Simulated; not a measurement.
# Y2TaN3: from a guess to a relaxed structure, part 2 of 3

The task: take a trial cell of Y2TaN3 to zero force and stress.

DFT PBE, scalar-relativistic, plane waves, PAW.

## (4) Coarse relaxation

Input file input.yaml:

```yaml
crystal:
  lattice:
    - [4.01498165, 0.0, 0.0]
    - [-2.00749083, 3.47707611, 0.0]
    - [0.0, 0.0, 8.74643145]
  atoms:
    - { symbol: "Y", position: [0.33333333, 0.66666667, 0.251672] }
    - { symbol: "Y", position: [0.33333333, 0.66666667, 0.748328] }
    - { symbol: Ta, position: [0.66666667, 0.33333333, 0.0] }
    - { symbol: "N", position: [0.66666667, 0.33333333, 0.5] }
    - { symbol: "N", position: [0.0, 0.0, 0.0] }
    - { symbol: "N", position: [0.0, 0.0, 0.5] }
basis:
  ecutwfc: 420
kpoints:
  mp_grid: { grid: [6, 6, 2] }
hamiltonian:
  xc: pbe
scf:
  occupations: { method: gaussian, width: 0.1 }
  lower_state_search: "off"
output:
  forces: true
  stress: true
  eigenvalues: true
relax:
  adjacent_minimum: "off"
  f_tol: 0.04
  max_steps: 70
  cell: { stress_tol: 0.4 }
```

Run with:

```
dft run input.yaml --threads 1 --pin off --max-ram 2560MiB --backend cpu --events-out ev --progress --plain --runs-dir out
```

Standard output:

```text
Warning: RAYON_NUM_THREADS=1 ignored (pool sized by the plan → 1); use --threads N
Engine: dft, x86_64-unknown-linux-gnu
Pseudopotentials: kind: paw
Pseudopotential: Y, paw, valence charge 11, recommended cutoff 420 eV (normal), Y.paw
Pseudopotential: Ta, paw, valence charge 13, recommended cutoff 420 eV (normal), Ta.paw
Pseudopotential: N, paw, valence charge 5, recommended cutoff 420 eV (normal), N.paw
Functional definition: PBE
  parameter kappa = 0.804
  parameter beta = 0.06672455060314922
  exchange = pbe_x(kappa = kappa, mu = beta*pi^2/3)
  correlation = pbe_c(beta = beta)
Crystal: 6 atoms, lattice volume = 122.104 Å³
Basis set: ecut = 420 eV, 2405 PW (Γ), exchange–correlation on 54×54×120 points (8 copies of the dense FFT grid, shifted against one another)
Bands: 31, of which v1, the nominal top of the filled ones, is band 25 counted from 1 (24 counted from 0)
Symmetry: 12 space group operations
Space group: P-6m2 (ITA 187), of the structure as read, at distance tolerance 5.0e-5 Å
k-points: 14 of 72 (time reversal used)
Non-local potential: Y, projectors of the file, l = 0: 3, l = 1: 2, l = 2: 2, l = 3: 1
Non-local potential: Ta, projectors of the file, l = 0: 3, l = 1: 2, l = 2: 2, l = 3: 1
Non-local potential: N, projectors of the file, l = 0: 2, l = 1: 2, l = 2: 1
PAW form: soft (Blöchl's): semilocal exchange-correlation on the pseudo side does not see the compensation charge
PAW one-centre angular grid: Y, 590 points (default); XC on 64 Gauss nodes
PAW one-centre angular grid: Ta, 590 points (default); XC on 64 Gauss nodes
PAW one-centre angular grid: N, 110 points (default); XC on 64 Gauss nodes
Initial density: superposition of atomic densities (neutral atoms: chi_scale 0, normalization atom), corrected by the library's trained network
Initial wavefunctions: pseudopotential atomic-orbital guess
Functional: x = pbe(κ = 0.804, μ = 0.2195149727645171), c = pbe(β = 0.06672455060314922)
SCF iter   1: F=—  HF=-18775.777909 eV  |F-HF|=—  |Δ(HF+E_count)|=         —  Δρ=1.73e-2  dr2=1.30e0  ethr=1.77e-3  ⟨swp⟩=4.4  Hψ=1788  notcnv=0
preconditioner: auto → Resta (q_TF=auto, 2.351 Å⁻¹)  ε∞=9.2  [insulator: Δε(μ)=0.134 eV  Ē_g=5.972 eV  σ=0.100 eV  W_gap=0.64  n_scr=36 (ndim 8)  ℏωp=17.1 eV  f_vac=0.000  D(μ)=3.41/eV (n_scr^D=24)  ε∞_Penn≈9.2]
SCF iter   2: F=—  HF=-18775.693334 eV  |F-HF|=—  |Δ(HF+E_count)|=   8.46e-2  Δρ=3.62e-3  dr2=1.55e-2  ethr=1.77e-3  ⟨swp⟩=2.0  Hψ=568  notcnv=0
preconditioner: auto → Kerker (q_TF=auto, 2.351 Å⁻¹)  [metal: Δε(μ)=0.041 eV  Ē_g=5.989 eV  σ=0.100 eV  W_gap=0.23  n_scr=36 (ndim 8)  ℏωp=17.1 eV  f_vac=0.000  D(μ)=6.74/eV (n_scr^D=56)]
SCF iter   3: F=—  HF=-18775.692068 eV  |F-HF|=—  |Δ(HF+E_count)|=   1.27e-3  Δρ=1.78e-3  dr2=4.40e-3  ethr=3.10e-5  ⟨swp⟩=2.0  Hψ=550  notcnv=0  defer=3
SCF iter   4: F=—  HF=-18775.691750 eV  |F-HF|=—  |Δ(HF+E_count)|=   3.18e-4  Δρ=5.60e-4  dr2=5.30e-4  ethr=8.80e-6  ⟨swp⟩=2.0  Hψ=560  notcnv=0  defer=3
SCF iter   5: F=—  HF=-18775.691692 eV  |F-HF|=—  |Δ(HF+E_count)|=   5.81e-5  Δρ=1.80e-4  dr2=7.83e-5  ethr=1.06e-6  ⟨swp⟩=2.0  Hψ=522  notcnv=0  defer=3
SCF iter   6: F=—  HF=-18775.691651 eV  |F-HF|=—  |Δ(HF+E_count)|=   4.12e-5  Δρ=6.23e-5  dr2=1.96e-5  ethr=1.57e-7  ⟨swp⟩=2.0  Hψ=569  notcnv=0  defer=3
SCF iter   7: F=—  HF=-18775.691651 eV  |F-HF|=—  |Δ(HF+E_count)|=   7.36e-8  Δρ=2.14e-5  dr2=1.47e-6  ethr=3.93e-8  ⟨swp⟩=1.1  Hψ=429  notcnv=0  defer=3
SCF iter   8: F=—  HF=-18775.691651 eV  |F-HF|=—  |Δ(HF+E_count)|=   7.67e-8  Δρ=1.24e-5  dr2=8.66e-7  ethr=2.95e-9  ⟨swp⟩=2.2  Hψ=513  notcnv=0  defer=3
SCF iter   9: F=-18775.691651 eV  HF=-18775.691651 eV  |F-HF|=7.68e-8  |Δ(HF+E_count)|=   1.66e-8  Δρ=4.48e-6  dr2=8.97e-8  ethr=2.00e-10  ⟨swp⟩=6.9  Hψ=1598  notcnv=0
SCF 1 converged in 9 iterations: F = -18775.691651 eV  dr2 = 8.97e-8
relax step   1: F+E_penalty+E_count = -18775.69165059 eV  Δ(F+E_penalty+E_count) = +0.000e0 eV  max|allowed force component| = 2.502e0 eV/Å  Δτ_max = 0.0000 Å  P = -21.092 GPa  Ω = 122.104 Å³  (9 SCF iters, dr2 threshold 1.00e-7 eV, accepted)
Crystal: 6 atoms, lattice volume = 106.763 Å³
Basis set: ecut = 420 eV, 2069 PW (Γ), exchange–correlation on 54×54×120 points (8 copies of the dense FFT grid, shifted against one another)
Initial density: handed on by an earlier stage of this run
Initial wavefunctions: those handed on with the density
SCF iter   1: F=—  HF=-18779.023552 eV  |F-HF|=—  |Δ(HF+E_count)|=         —  Δρ=3.57e-2  dr2=7.52e0  ethr=3.10e-3  ⟨swp⟩=8.0  Hψ=1937  notcnv=0
preconditioner: auto → Kerker (q_TF=auto, 2.404 Å⁻¹)  [metal: Δε(μ)=0.016 eV  Ē_g=6.654 eV  σ=0.100 eV  W_gap=0.09  n_scr=24 (ndim 8)  ℏωp=18.3 eV  f_vac=0.000  D(μ)=9.57/eV (n_scr^D=124)]
SCF iter   2: F=—  HF=-18778.815889 eV  |F-HF|=—  |Δ(HF+E_count)|=   2.08e-1  Δρ=1.30e-2  dr2=1.29e0  ethr=3.10e-3  ⟨swp⟩=1.1  Hψ=547  notcnv=0
SCF iter   3: F=—  HF=-18778.761542 eV  |F-HF|=—  |Δ(HF+E_count)|=   5.43e-2  Δρ=2.74e-3  dr2=4.69e-2  ethr=2.59e-3  ⟨swp⟩=1.5  Hψ=431  notcnv=0
SCF iter   4: F=—  HF=-18778.759504 eV  |F-HF|=—  |Δ(HF+E_count)|=   2.04e-3  Δρ=1.33e-3  dr2=3.77e-3  ethr=9.38e-5  ⟨swp⟩=1.8  Hψ=508  notcnv=0  defer=8
SCF iter   5: F=—  HF=-18778.759359 eV  |F-HF|=—  |Δ(HF+E_count)|=   1.45e-4  Δρ=3.00e-4  dr2=2.73e-4  ethr=7.54e-6  ⟨swp⟩=1.4  Hψ=495  notcnv=0  defer=9
SCF iter   6: F=—  HF=-18778.759345 eV  |F-HF|=—  |Δ(HF+E_count)|=   1.38e-5  Δρ=1.17e-4  dr2=2.33e-5  ethr=5.47e-7  ⟨swp⟩=2.0  Hψ=536  notcnv=0  defer=10
SCF iter   7: F=—  HF=-18778.759344 eV  |F-HF|=—  |Δ(HF+E_count)|=   4.46e-7  Δρ=3.82e-5  dr2=3.23e-6  ethr=4.67e-8  ⟨swp⟩=2.0  Hψ=566  notcnv=0  defer=10
SCF iter   8: F=-18778.759344 eV  HF=-18778.759344 eV  |F-HF|=5.98e-8  |Δ(HF+E_count)|=   1.18e-7  Δρ=9.03e-6  dr2=1.50e-7  ethr=1.20e-9  ⟨swp⟩=9.0  Hψ=1924  notcnv=0
SCF 2 converged in 8 iterations: F = -18778.759344 eV  dr2 = 1.50e-7
relax step   2: F+E_penalty+E_count = -18778.75934411 eV  Δ(F+E_penalty+E_count) = -3.068e0 eV  max|allowed force component| = 3.312e0 eV/Å  Δτ_max = 0.1936 Å  P = -17.755 GPa  Ω = 106.763 Å³  energy of the carried Pulay correction = +2.269e-2 eV  (8 SCF iters, dr2 threshold 6.00e-7 eV, accepted)
Crystal: 6 atoms, lattice volume = 97.685 Å³
Basis set: ecut = 420 eV, 1923 PW (Γ), exchange–correlation on 54×54×120 points (8 copies of the dense FFT grid, shifted against one another)
SCF iter   1: F=—  HF=-18781.824294 eV  |F-HF|=—  |Δ(HF+E_count)|=         —  Δρ=5.46e-2  dr2=1.61e1  ethr=3.10e-3  ⟨swp⟩=7.2  Hψ=1791  notcnv=0
preconditioner: auto → Kerker (q_TF=auto, 2.440 Å⁻¹)  [metal: Δε(μ)=0.036 eV  Ē_g=7.274 eV  σ=0.100 eV  W_gap=0.20  n_scr=24 (ndim 8)  ℏωp=19.2 eV  f_vac=0.000  D(μ)=8.55/eV (n_scr^D=100)]
SCF iter   2: F=—  HF=-18781.248892 eV  |F-HF|=—  |Δ(HF+E_count)|=   5.75e-1  Δρ=2.89e-2  dr2=6.16e0  ethr=3.10e-3  ⟨swp⟩=2.0  Hψ=574  notcnv=0  defer=3
SCF iter   3: F=—  HF=-18780.916537 eV  |F-HF|=—  |Δ(HF+E_count)|=   3.32e-1  Δρ=1.05e-2  dr2=1.81e-1  ethr=3.10e-3  ⟨swp⟩=2.9  Hψ=687  notcnv=0  defer=6
SCF iter   4: F=—  HF=-18780.907802 eV  |F-HF|=—  |Δ(HF+E_count)|=   8.74e-3  Δρ=3.56e-3  dr2=1.13e-1  ethr=3.62e-4  ⟨swp⟩=1.6  Hψ=539  notcnv=0  defer=9
SCF iter   5: F=—  HF=-18780.902914 eV  |F-HF|=—  |Δ(HF+E_count)|=   4.89e-3  Δρ=1.12e-3  dr2=7.11e-3  ethr=2.27e-4  ⟨swp⟩=1.0  Hψ=422  notcnv=0  defer=9
SCF iter   6: F=—  HF=-18780.902434 eV  |F-HF|=—  |Δ(HF+E_count)|=   4.80e-4  Δρ=5.19e-4  dr2=4.92e-4  ethr=1.42e-5  ⟨swp⟩=1.6  Hψ=453  notcnv=0  defer=9
SCF iter   7: F=—  HF=-18780.902425 eV  |F-HF|=—  |Δ(HF+E_count)|=   8.51e-6  Δρ=1.67e-4  dr2=5.62e-5  ethr=9.85e-7  ⟨swp⟩=1.4  Hψ=435  notcnv=0  defer=9
SCF iter   8: F=—  HF=-18780.902421 eV  |F-HF|=—  |Δ(HF+E_count)|=   3.77e-6  Δρ=7.78e-5  dr2=5.42e-5  ethr=1.12e-7  ⟨swp⟩=2.0  Hψ=561  notcnv=0  defer=9
SCF iter   9: F=—  HF=-18780.902419 eV  |F-HF|=—  |Δ(HF+E_count)|=   2.53e-6  Δρ=1.43e-5  dr2=1.25e-6  ethr=1.08e-7  ⟨swp⟩=1.0  Hψ=422  notcnv=0  defer=9
SCF iter  10: F=-18780.902419 eV  HF=-18780.902419 eV  |F-HF|=1.95e-7  |Δ(HF+E_count)|=   2.81e-8  Δρ=6.12e-6  dr2=2.08e-7  ethr=1.20e-9  ⟨swp⟩=9.4  Hψ=1801  notcnv=0
SCF 3 converged in 10 iterations: F = -18780.902419 eV  dr2 = 2.08e-7
relax step   3: F+E_penalty+E_count = -18780.90241859 eV  Δ(F+E_penalty+E_count) = -2.143e0 eV  max|allowed force component| = 3.100e0 eV/Å  Δτ_max = 0.1954 Å  P = -12.266 GPa  Ω = 97.685 Å³  energy of the carried Pulay correction = +3.761e-2 eV  (10 SCF iters, dr2 threshold 6.00e-7 eV, accepted)
[... 13 lines left out ...]
relax step   4: F+E_penalty+E_count = -18782.10173789 eV  Δ(F+E_penalty+E_count) = -1.199e0 eV  max|allowed force component| = 1.124e0 eV/Å  Δτ_max = 0.1953 Å  P = -3.942 GPa  Ω = 92.211 Å³  energy of the carried Pulay correction = +4.722e-2 eV  (9 SCF iters, dr2 threshold 6.00e-7 eV, accepted)
[... 12 lines left out ...]
relax step   5: F+E_penalty+E_count = -18782.27790841 eV  Δ(F+E_penalty+E_count) = -1.762e-1 eV  max|allowed force component| = 7.086e-1 eV/Å  Δτ_max = 0.0430 Å  P = +1.112 GPa  Ω = 90.590 Å³  energy of the carried Pulay correction = +5.016e-2 eV  (6 SCF iters, dr2 threshold 6.00e-7 eV, accepted)
[... 12 lines left out ...]
relax step   6: F+E_penalty+E_count = -18782.31603854 eV  Δ(F+E_penalty+E_count) = -3.813e-2 eV  max|allowed force component| = 1.236e-1 eV/Å  Δτ_max = 0.0535 Å  P = +2.099 GPa  Ω = 91.180 Å³  energy of the carried Pulay correction = +4.909e-2 eV  (7 SCF iters, dr2 threshold 6.00e-7 eV, accepted)
[... 12 lines left out ...]
relax step   7: F+E_penalty+E_count = -18782.32609412 eV  Δ(F+E_penalty+E_count) = -1.006e-2 eV  max|allowed force component| = 9.156e-3 eV/Å  Δτ_max = 0.0070 Å  P = +0.136 GPa  Ω = 92.801 Å³  energy of the carried Pulay correction = +4.616e-2 eV  (6 SCF iters, dr2 threshold 6.00e-7 eV, accepted)
Basis set: ecut = 420 eV, 1823 PW (Γ), exchange–correlation on 48×48×120 points (8 copies of the dense FFT grid, shifted against one another)
Initial wavefunctions: pseudopotential atomic-orbital guess (no wavefunctions were taken with the density)
iter 1 solved again at ethr=1.24e-7 eV; its pass at ethr=3.10e-3 eV (dr2=6.20e-5 eV) is discarded
SCF iter   1: F=—  HF=-18782.313380 eV  |F-HF|=—  |Δ(HF+E_count)|=         —  Δρ=4.48e-4  dr2=3.05e-5  ethr=1.24e-7  ⟨swp⟩=3.0  Hψ=2845  notcnv=0
preconditioner: auto → Kerker (q_TF=auto, 2.461 Å⁻¹)  [metal: Δε(μ)=0.104 eV  Ē_g=12.839 eV  σ=0.100 eV  W_gap=0.46  n_scr=24 (ndim 8)  ℏωp=23.8 eV  f_vac=0.000  D(μ)=3.05/eV (n_scr^D=24)]
SCF iter   2: F=—  HF=-18782.313409 eV  |F-HF|=—  |Δ(HF+E_count)|=   2.88e-5  Δρ=2.27e-4  dr2=4.96e-6  ethr=6.10e-8  ⟨swp⟩=2.0  Hψ=596  notcnv=0
SCF iter   3: F=—  HF=-18782.313427 eV  |F-HF|=—  |Δ(HF+E_count)|=   1.78e-5  Δρ=3.78e-5  dr2=2.72e-7  ethr=9.93e-9  ⟨swp⟩=2.0  Hψ=614  notcnv=0
SCF iter   4: F=—  HF=-18782.313431 eV  |F-HF|=—  |Δ(HF+E_count)|=   4.28e-6  Δρ=1.74e-6  dr2=4.62e-9  ethr=5.44e-10  ⟨swp⟩=2.0  Hψ=613  notcnv=0
iter 5 did not close the SCF: its close was put off for the readings that it lacked (scf_convergence_deferred on its scf_iter line)
SCF iter   5: F=-18782.313431 eV  HF=-18782.313431 eV  |F-HF|=4.37e-11  |Δ(HF+E_count)|=  3.57e-10  Δρ=4.00e-7  dr2=2.62e-10  ethr=9.24e-12  ⟨swp⟩=1.1  Hψ=435  notcnv=0
SCF iter   6: F=-18782.313431 eV  HF=-18782.313431 eV  |F-HF|=7.28e-12  |Δ(HF+E_count)|=  7.28e-12  Δρ=1.40e-7  dr2=3.20e-11  ethr=1.00e-12  ⟨swp⟩=2.3  Hψ=1197  notcnv=0
SCF 8 converged in 6 iterations: F = -18782.313431 eV  dr2 = 3.20e-11
relax step   8: F+E_penalty+E_count = -18782.31343111 eV  Δ(F+E_penalty+E_count) = +1.266e-2 eV  max|allowed force component| = 1.072e-2 eV/Å  Δτ_max = 0.0000 Å  P = -0.135 GPa  Ω = 92.801 Å³  stress off target by 2.35e-1 GPa  SCF on the basis re-selected at this cell (its energy is not comparable with the rows above)  (6 SCF iters)
basis re-selected at this cell: Δ(F+E_penalty+E_count) = +1.266e-2 eV, ΔP = -0.271 GPa vs the last step (what re-selecting the basis moved, of the pressure what is left beyond the Pulay correction that the steps carried, after the strain that the cell walked since its last selection, with what the two solves' SCF thresholds leave and, on support functions, any second-order correction that the steps lacked; it is no measure of the basis error at this ecutwfc). The dense FFT grid was sized anew with the basis: this SCF ran on 24×24×60 points, the steps before it on 27×27×60, so part of this shift can come from that change (see relax.cell in the input reference). This SCF's stress stands 2.35e-1 GPa from its target on what of the cell is left free (relax.cell.stress_tol is 4.00e-1 GPa) and its largest allowed force component is 1.07e-2 eV/Å (relax.f_tol is 4.00e-2 eV/Å): within both
SCF converged after 6 iterations
Free energy (F): -18782.313431 eV
Harris-Foulkes:  -18782.313431 eV  (|F-HF|=7.28e-12)
Internal energy: -18782.298142 eV  (E = F + TS)
E sigma→0 (E₀):  -18782.305787 eV
Entropy (-TS):   -0.015289 eV (-2.548 meV/atom)
Fermi energy:    12.957798 eV
--- Per-component energies (eV) ---
  E_band       = -293.045317
  E_kinetic    = 1361.935274
  E_local      = -2440.115637  (includes V_loc(G=0)·N_el)
  E_nonlocal   = 253.720767
  E_hartree    = 818.586958
  E_xc         = -745.719858
  E_vxc        = -831.911824  (∫ρ·V_xc dr)
  E_paw        = -14426.688651  (= ΣΔE_a)
  E_vpaw       = -273.848281  (= ΣTr[D̂ρ^β])
  E_aug_tail   = 0.000408  (compensation charges beyond the density's cutoff)
  E_ewald      = -3604.017404
  E_smearing   = -0.015289  (= −TS)
  E_closure    = -0.000000  (closes the sum)
  Σ components = -18782.313431   (vs F -18782.313431, Δ=0.00e0)
--- Forces (eV/Å), atoms counted from 1 ---
  atom   1  Y      0.00000000     0.00000000     0.01071700
  atom   2  Y      0.00000000     0.00000000    -0.01071700
  atom   3  Ta    -0.00000000    -0.00000000     0.00000000
  atom   4  N      0.00000000     0.00000000     0.00000000
  atom   5  N      0.00000000     0.00000000     0.00000000
  atom   6  N     -0.00000000    -0.00000000     0.00000000
  max |Σ_I F_I| component: 3.79e-16 eV/Å
--- Stress (GPa, compression-positive) ---
       -0.234759       0.000000       0.000000
        0.000000      -0.234759       0.000000
        0.000000       0.000000       0.063714
  P = ⅓ Tr σ = -0.1353 GPa (-1.353 kbar)
--- Band table (eV; the first three rows and the last of 14) ---
  k-point 0: bands = ["-55.4003", "-29.4639", "-29.3353", "-21.9321", "-21.9321", "-21.8736", "-10.3085", "-9.2750", "-9.2750", "-9.1438", "-9.1438", "-9.0944", "-3.4015", "-2.7647", "2.8558", "6.7886", "7.0510", "7.0510", "7.6777", "7.6777", "8.8378", "10.0175", "11.7160", "11.7160", "12.5277", "12.5798", "13.9082", "13.9082", "14.8491", "15.4041", "15.5227"]
  k-point 1: bands = ["-55.4003", "-29.4641", "-29.3351", "-21.9321", "-21.9321", "-21.8736", "-10.3013", "-9.2750", "-9.2750", "-9.1437", "-9.1437", "-9.1053", "-3.3714", "-2.7915", "2.8559", "6.8648", "7.0538", "7.0538", "7.6749", "7.6749", "8.4088", "10.7898", "11.6919", "11.6919", "12.3480", "12.5394", "14.1363", "14.1363", "14.5718", "14.7548", "15.1096"]
  k-point 2: bands = ["-55.3986", "-29.4486", "-29.3217", "-21.9905", "-21.9455", "-21.8682", "-10.2481", "-9.4662", "-9.3124", "-9.2851", "-9.1735", "-9.0735", "-3.1255", "-2.5169", "1.9016", "6.8146", "7.2410", "7.4181", "7.5106", "8.4113", "8.6417", "10.2726", "11.4434", "12.1829", "12.2697", "13.2170", "13.8028", "13.8203", "14.9283", "15.8014", "15.9658"]
  k-point 13: bands = ["-55.3925", "-29.3945", "-29.2737", "-22.1243", "-22.0587", "-21.8493", "-9.9423", "-9.8058", "-9.8025", "-9.5192", "-9.5179", "-9.0001", "-1.6074", "-1.3312", "-1.2695", "6.6520", "7.5529", "7.9745", "9.0597", "9.4711", "9.5148", "11.0641", "11.3623", "11.6323", "11.7812", "11.8890", "14.0753", "14.2808", "15.5853", "15.6554", "16.3752"]
--- Relaxed structure (7 steps of the walk, 7 accepted, 1 SCFs on fresh bases) ---
  F+E_penalty+E_count = -18782.31343111 eV   max|allowed force component| = 1.072e-2 eV/Å   (the final SCF, on the basis selected at the relaxed cell)
  cell:  # Å, volume = 92.8009 Å³
    - [3.5408080339443906, 2.5458229633307173e-9, 0.0]
    - [-1.7704040191769423, 3.0664297060469643, 0.0]
    - [0.0, 0.0, 8.547056718789765]
  atoms:
    - { symbol: Y, position: [0.3333333333333332, 0.6666666666666665, 0.3302992755564383] }
    - { symbol: Y, position: [0.3333333333333332, 0.6666666666666665, 0.6697007244435615] }
    - { symbol: Ta, position: [0.6666666666666665, 0.33333333333333326, 0.0] }
    - { symbol: N, position: [0.6666666666666665, 0.33333333333333326, 0.49999999999999994] }
    - { symbol: N, position: [1.3064769048232532e-33, -8.00837724066433e-34, 0.0] }
    - { symbol: N, position: [-9.463658718494559e-34, 4.177280349635037e-34, 0.49999999999999994] }
```

Run time: 78 s. Hardware: 1 thread of Intel Xeon at 2.50GHz (Skylake/Cascade Lake), shared host; peak memory 0.4 GiB.

Relaxation path:

| step | E - E(step 1) (eV/cell) | largest force component (eV/Å) | pressure (GPa) | volume (Å³) |
| --- | --- | --- | --- | --- |
| 1 | 0.0000 | 2.5015 | -21.09 | 122.10 |
| 2 | -3.0677 | 3.3116 | -17.75 | 106.76 |
| 3 | -5.2108 | 3.0996 | -12.27 | 97.68 |
| 4 | -6.4101 | 1.1237 | -3.94 | 92.21 |
| 5 | -6.5863 | 0.7086 | 1.11 | 90.59 |
| 6 | -6.6244 | 0.1236 | 2.10 | 91.18 |
| 7 | -6.6344 | 0.0092 | 0.14 | 92.80 |
| 8 | -6.6218 | 0.0107 | -0.14 | 92.80 |

Step 1 is the start. Step 8 repeats the geometry before it on a plane-wave basis chosen anew for that cell, so its energy need not be comparable with the rows above.

|  | before | after | change |
| --- | --- | --- | --- |
| a (Å) | 4.015 | 3.541 | -11.8 % |
| b (Å) | 4.015 | 3.541 | -11.8 % |
| c (Å) | 8.746 | 8.547 | -2.3 % |
| volume (Å³/atom) | 20.35 | 15.47 | -24.0 % |
| shortest distance (Å) | 2.318 | 2.044 | -11.8 % |
| space group (0.01 Å) | P-6m2 | P-6m2 | same |

The run keeps the 12 symmetry operations of the start, so it could not have lowered the symmetry.

## (5) Spin check on a coarse mesh

Input file input.yaml:

```yaml
crystal:
  lattice:
    - [3.5408080339, 0.0, 0.0]
    - [-1.770404017, 3.0664297073, 0.0]
    - [0.0, 0.0, 8.5470567188]
  atoms:
    - { symbol: "Y", position: [0.3333333333, 0.6666666667, 0.3302992756] }
    - { symbol: "Y", position: [0.3333333333, 0.6666666667, 0.6697007244] }
    - { symbol: Ta, position: [0.6666666667, 0.3333333333, 0.0], spin: 1.0 }
    - { symbol: "N", position: [0.6666666667, 0.3333333333, 0.5] }
    - { symbol: "N", position: [0.0, 0.0, 0.0] }
    - { symbol: "N", position: [0.0, 0.0, 0.5] }
basis:
  ecutwfc: 420
kpoints:
  mp_grid: { grid: [6, 6, 2] }
hamiltonian:
  xc: pbe
scf:
  occupations: { method: gaussian, width: 0.1 }
  lower_state_search: "off"
output:
  forces: true
  stress: true
  eigenvalues: true
  populations: true
magnetization:
  spin_polarized: true
```

Run with:

```
dft run input.yaml --threads 1 --pin off --max-ram 2560MiB --backend cpu --events-out ev --progress --plain --runs-dir out
```

Standard output, cut to the lines that bear on the results:

```text
[...]
SCF converged after 17 iterations
Magnetization: 0.0000 μB (25.0000 up, 25.0000 down)
Absolute magnetization: 0.0000 μB (∫|ρ↑−ρ↓|, with the PAW one-centre terms)
Spin contamination: 0.0000 ħ² per cell (⟨S²⟩ above its minimum at these occupations)
[...]
        0.000000       0.000000       0.063736
  P = ⅓ Tr σ = -0.1353 GPa (-1.353 kbar)
--- Band table (eV; the first three rows and the last of 28) ---
[...]
--- Löwdin populations: 6 sites ---
  site symbol       q [e]    m [muB]
     0      Y     10.4380    -0.0000
     1      Y     10.4380    -0.0000
     2     Ta     12.4506     0.0000
     3      N      5.3878     0.0000
     4      N      5.6603    -0.0000
     5      N      5.3996     0.0000
  spilling = 0.004514 (of n_electrons = 50.000000)
```

It took 22 s on 1 thread of Intel Xeon at 2.50GHz (Skylake/Cascade Lake), shared host; peak memory 0.39 GiB.

Site by site:

```
atom  Löwdin electrons
  Y1             10.44
  Y2             10.44
 Ta3             12.45
  N4              5.39
  N5              5.66
  N6              5.40
```

The Löwdin counts miss 0.23 of the 50 electrons, which the atomic orbitals do not span, so they are no charges.

The same cell is solved with trial moments on Ta. The largest site moment that stays is 0.00 μB and the cell's total 0.00 μB. The workflow keeps spin only above 0.25 μB on a site, so the next run goes without spin.

(Continued in part 3 of 3.)
